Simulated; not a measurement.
# ZrTiS4: guest atoms put in

Aim: for ZrTiS4, relax the crystal and test it as a host for Li.

Computed with an electronic-structure code (DFT r2SCAN, scalar-relativistic, plane waves, PAW, unless a step's input says otherwise).

## 1. The structure to begin with

It takes space group P-3m1 (No. 164, trigonal). The conventional cell has a = 3.571 Å, b = 3.571 Å, c = 12.296 Å, α = 90.00°, β = 90.00°, γ = 120.00°. Zr (site symmetry -3m) is surrounded by 6 S at 2.56 Å. Ti (site symmetry -3m) is surrounded by 6 S at 2.47 Å. S (site symmetry 3m) has 3 Ti at 2.47 Å as nearest neighbours. S (site symmetry 3m) has 3 Zr at 2.56 Å as nearest neighbours.

Coordinates:

```
Zr Ti S
1.0
     3.57054    0.00000    0.00000
    -1.78527    3.09218    0.00000
     0.00000    0.00000   12.29576
Zr Ti S
1 1 4
Direct
  0.00000 0.00000 0.50000
  0.00000 0.00000 0.00000
  0.66667 0.33333 0.88976
  0.66667 0.33333 0.37664
  0.33333 0.66667 0.62336
  0.33333 0.66667 0.11024
```

The structure comes from the Materials Project (structure only).

## 2. Quick check of gap, pressure and forces

input.yaml

```yaml
crystal:
  lattice:
    - [3.5705441651, 0.0, 0.0]
    - [-1.7852720826, 3.0921819523, 0.0]
    - [0.0, 0.0, 12.29576]
  atoms:
    - { symbol: Zr, position: [0.0, 0.0, 0.5] }
    - { symbol: Ti, position: [0.0, 0.0, 0.0], spin: 1.0 }
    - { symbol: S, position: [0.66666667, 0.33333333, 0.889757] }
    - { symbol: S, position: [0.66666667, 0.33333333, 0.376641] }
    - { symbol: S, position: [0.33333333, 0.66666667, 0.623359] }
    - { symbol: S, position: [0.33333333, 0.66666667, 0.110243] }
basis:
  ecutwfc: 500
kpoints:
  mp_grid: { grid: [6, 6, 2] }
hamiltonian:
  xc: r2scan
scf:
  occupations: { method: gaussian, width: 0.1 }
  lower_state_search: "off"
output:
  forces: true
  stress: true
  eigenvalues: true
  populations: true
magnetization:
  spin_polarized: true
```

Run with:

```sh
dft run input.yaml --threads 2 --pin off --max-ram 5120MiB --backend cpu --events-out ev --progress --plain --runs-dir out
```

Standard output (excerpt; [...] marks lines left out):

```text
[...]
this state was not tested for a lower state beside it, because the mixer in use, unlike msr1, does not test its closes by its own steps (another_mixer; see scf.mixing.algorithm and scf.lower_state_search)
SCF converged after 24 iterations
Magnetization: 0.0000 μB (24.0000 up, 24.0000 down)
Absolute magnetization: 0.0000 μB (∫|ρ↑−ρ↓|, with the PAW one-centre terms)
Spin contamination: 0.0000 ħ² per cell (⟨S²⟩ above its minimum at these occupations)
[...]
  atom   4  S      0.00000000     0.00000000     0.31591686
  atom   5  S     -0.00000000    -0.00000000    -0.31591686
  atom   6  S     -0.00000000    -0.00000000    -0.14937180
[...]
--- Stress (GPa, compression-positive) ---
       -0.749448       0.000000       0.000000
        0.000000      -0.749448       0.000000
        0.000000       0.000000      -1.901783
  P = ⅓ Tr σ = -1.1336 GPa (-11.336 kbar)
--- Band table (eV; the first three rows and the last of 28) ---
[...]
--- Löwdin populations: 6 sites ---
  site symbol       q [e]    m [muB]
     0     Zr     11.1556     0.0000
     1     Ti     11.0457    -0.0000
     2      S      6.4030     0.0000
     3      S      6.3508    -0.0000
     4      S      6.3508    -0.0000
     5      S      6.4030     0.0000
  spilling = 0.006060 (of n_electrons = 48.000000)
```

Wall time 21 s (2 threads of Intel Xeon at 2.60GHz (Ice Lake), shared host); peak memory 0.84 GiB.

By site:

```
atom  Löwdin electrons
 Zr1             11.16
 Ti2             11.05
  S3              6.40
  S4              6.35
  S5              6.35
  S6              6.40
```

The Löwdin counts miss 0.29 of the 48 electrons, which the atomic orbitals do not span, so they are no charges.

The probe gives pressure -1.1 GPa, largest force 0.32 eV/Å, gap on this mesh 0.70 eV.

(Part 1 of 3 ends here.)
